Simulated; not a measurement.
**BrClFGeH: inputs that go wrong**

3 inputs were typed for BrClFGeH. Each is run as it stands; the log then has to tell whether the result can be used.

The runs use an electronic-structure code, Gaussian basis; the settings change from run to run.

## 1. The molecule

The geometry comes from an earlier relaxation with PBE0-D4 in a triple-zeta def2 set; it is a stationary point.

SMILES `[F][GeH]([Cl])[Br]`, 5 atoms, charge 0, spin multiplicity 1.

Atoms are counted from 1 here; the program's logs count them from 0.

Bond lengths: F1–Ge2 1.721 Å, Ge2–Cl3 2.120 Å, Ge2–Br4 2.271 Å, Ge2–H5 1.525 Å. Angles: F1–Ge2–Cl3 106.4°, F1–Ge2–Br4 106.9°, F1–Ge2–H5 108.7°, Cl3–Ge2–Br4 110.2°, Cl3–Ge2–H5 111.7°, Br4–Ge2–H5 112.6°.

## 2. Try 1

The input, in.yaml:

```yaml
crystal:
  periodic: [false, false, false]
  atoms:
    - {symbol: F, position_ang: [-0.461921, -0.214019, 1.058126]}
    - {symbol: Ge, position_ang: [0.041299, 0.059587, 0.045028]}
    - {symbol: Cl, position_ang: [1.020810, -0.879073, -0.167550]}
    - {symbol: Br, position_ang: [-0.884677, 0.094753, -0.960497]}
    - {symbol: H, position_ang: [0.536968, 1.008020, 0.157587]}
basis:
  gaussian: {orbitals: cc-pVDZ}
hamiltonian: {xc: {name: B2PLYP}}
output: {forces: true}
```

On the command line:

```console
$ dft run in.yaml --threads 4 --pin off --events-out ev --progress --plain --max-ram 10444MiB
```

What it wrote, cut to the lines that bear on the results:

```text
Functional definition: B2PLYP
  name "B2PLYP"
  cite "Grimme, J. Chem. Phys. 124, 034108 (2006) doi:10.1063/1.2148954"
  cite "Becke, Phys. Rev. A 38, 3098 (1988) doi:10.1103/PhysRevA.38.3098"
  cite "Lee, Yang & Parr, Phys. Rev. B 37, 785 (1988) doi:10.1103/PhysRevB.37.785"
[...]
1024 factors; integrals over basis functions are off by at most 2.1e-4 eV
[...]
mean field -141708.70555747 eV, -5207.6988756263 hartree, gradient 5.3e-6 eV, S^2 0.000000; 0 other end points of the search recorded, 0 dependent functions left out
24 core orbitals not correlated: weight in the atoms' cores, before any rotation towards them, 0.998 or more for the frozen orbitals, at most 0.001 for the correlated occupied ones
reference -141708.70567497 eV, -5207.6988799444 hartree; 23, 23 occupied and 44, 44 virtual orbitals, 1024 factors
second order -18.40591274 eV of doubles, -0.00000000 eV of singles
[...]
Total energy: -141713.67527141 eV, -5207.8815092450 hartree
Atom 0 at    -0.461921    -0.214019     1.058126 Å, force   -48.331703   -24.257465   100.152799 eV/Å
Atom 1 at     0.041299     0.059587     0.045028 Å, force    55.110052    65.346354    16.779872 eV/Å
Atom 2 at     1.020810    -0.879073    -0.167550 Å, force    79.082612   -72.300427   -15.182340 eV/Å
Atom 3 at    -0.884677     0.094753    -0.960497 Å, force   -98.247654     6.733916  -105.591322 eV/Å
Atom 4 at     0.536968     1.008020     0.157587 Å, force    12.386694    24.477622     3.840992 eV/Å
Dipole moment:     0.043613     0.016305    -0.003040 e Å
```

It took 4.1 s on 4 threads of Arm Neoverse V2, shared host; peak memory 0.38 GiB.

Diagnosis: The run converged, but a converged run isn't a right one. The geometry is squeezed well below its size. The shortest distance is 1.08 Å (Ge2–H5), against 1.52 Å in the relaxed molecule. Its energy is no property of the relaxed molecule. To mend it, use the relaxed coordinates.

## 3. Try 2

The input, in.yaml:

```yaml
crystal:
  periodic: [false, false, false]
  atoms:
    - {symbol: F, position_ang: [-0.769868, -0.305742, 1.511608]}
    - {symbol: Ge, position_ang: [0.068831, 0.099312, 0.064326]}
    - {symbol: Cl, position_ang: [1.458301, -1.465121, -0.279250]}
    - {symbol: Br, position_ang: [-1.474461, 0.157922, -1.600829]}
    - {symbol: H, position_ang: [0.767097, 1.440029, 0.262645]}
basis:
  gaussian: {orbitals: def2-TZVP}
hamiltonian: {xc: {name: HF}}
correlation: {active_space: {window: {electrons: 3, orbitals: 2}}}
```

Same command.

What it wrote:

```text
Functional definition: HF
  name "HF"
  cite "Fock, Z. Phys. 61, 126 (1930) doi:10.1007/BF01340294"
  parent pbe
  exchange = exact_x
  correlation = 0
1125 factors; integrals over basis functions are off by at most 8.7e-4 eV
mean field evaluation 1: about -141700.7334 eV, gradient 3.3e1 eV
mean field evaluation 2: about -141700.8820 eV, gradient 3.4e1 eV
mean field evaluation 4: about -141703.1715 eV, gradient 2.3e0 eV
mean field evaluation 8: about -141703.2062 eV, gradient 2.4e-1 eV
mean field -141703.20648703 eV, -5207.4967885151 hartree, gradient 7.4e-6 eV, S^2 0.000000; 0 other end points of the search recorded, 0 dependent functions left out
reference -141703.20648703 eV, -5207.4967885151 hartree; 47, 47 occupied and 123, 123 virtual orbitals, 1125 factors
Error: 3 electrons in 2 orbitals form no window around the highest filled level of the reference
```

It took 1.3 s on 4 threads of Arm Neoverse V2, shared host; peak memory 0.41 GiB.

Diagnosis: The run stopped with an error. The active space doesn't fit the electrons. Cure: choose a window whose electrons and orbitals fit the reference.

## 4. Try 3

The input, in.yaml:

```yaml
crystal:
  periodic: [false, false, false]
  atoms:
    - {symbol: F, position_ang: [-0.769868, -0.305742, 1.511608]}
    - {symbol: Ge, position_ang: [0.068831, 0.099312, 0.064326]}
    - {symbol: Cl, position_ang: [1.458301, -1.465121, -0.279250]}
    - {symbol: Br, position_ang: [-1.474461, 0.157922, -1.600829]}
    - {symbol: H, position_ang: [0.767097, 1.440029, 0.262645]}
basis:
  gaussian: {orbitals: def2-mTZVP, nuclear_model: gaussian}
total_charge: -2
hamiltonian: {xc: {name: revPBE0}, dispersion: d3bj}
output: {forces: true}
```

Same command.

What it wrote, cut to the lines that bear on the results:

```text
Functional definition: revPBE0
  name "revPBE0"
  cite "Zhang & Yang, Phys. Rev. Lett. 80, 890 (1998) doi:10.1103/PhysRevLett.80.890"
  cite "Adamo & Barone, J. Chem. Phys. 110, 6158 (1999) doi:10.1063/1.478522"
  cite "Perdew, Burke & Ernzerhof, Phys. Rev. Lett. 77, 3865 (1996) doi:10.1103/PhysRevLett.77.3865"
[...]
1025 factors; integrals over basis functions are off by at most 7.8e-4 eV
[...]
mean field -141805.51167057 eV, -5211.2564346653 hartree, gradient 2.7e-5 eV, S^2 0.000000; 0 other end points of the search recorded, 0 dependent functions left out
[...]
reference -141805.51169550 eV, -5211.2564355816 hartree; 48, 48 occupied and 68, 68 virtual orbitals, 1025 factors
Total energy: -141805.78437075 eV, -5211.2664562123 hartree
Atom 0 at    -0.769868    -0.305742     1.511608 Å, force    -1.946283    -0.697939     4.698542 eV/Å
Atom 1 at     0.068831     0.099312     0.064326 Å, force     0.291052     1.328872    -0.298928 eV/Å
Atom 2 at     1.458301    -1.465121    -0.279250 Å, force     5.040353    -4.887321    -0.395270 eV/Å
Atom 3 at    -1.474461     0.157922    -1.600829 Å, force    -5.424232     0.645826    -5.431041 eV/Å
Atom 4 at     0.767097     1.440029     0.262645 Å, force     2.039109     3.610561     1.426697 eV/Å
Dipole moment:    -0.242801    -0.202346     0.067993 e Å
```

Run time: 1.9 s. Hardware: 4 threads of Arm Neoverse V2, shared host; peak memory 0.38 GiB.

What is wrong: The run converged, but a converged run isn't a right one. The charge is far from anything that the molecule holds. It asks for charge -2; the species has 0. Its energy belongs to another ion. Cure: type the charge that the molecule really has.

## 5. Summary

| try | level | ended | cause | time |
| --- | --- | --- | --- | --- |
| 1 | B2PLYP/cc-pVDZ | converged | the geometry is squeezed well below its size | 4.1 s |
| 2 | HF/def2-TZVP | stopped by an error | the active space doesn't fit the electrons | 1.3 s |
| 3 | revPBE0/def2-mTZVP | converged | the charge is far from anything that the molecule holds | 1.9 s |

**Reading.** 2 converged, 1 stopped by an error. The dangerous case is the input that converges on a wrong geometry, charge, spin, basis or grid: often only a look at the input shows it.
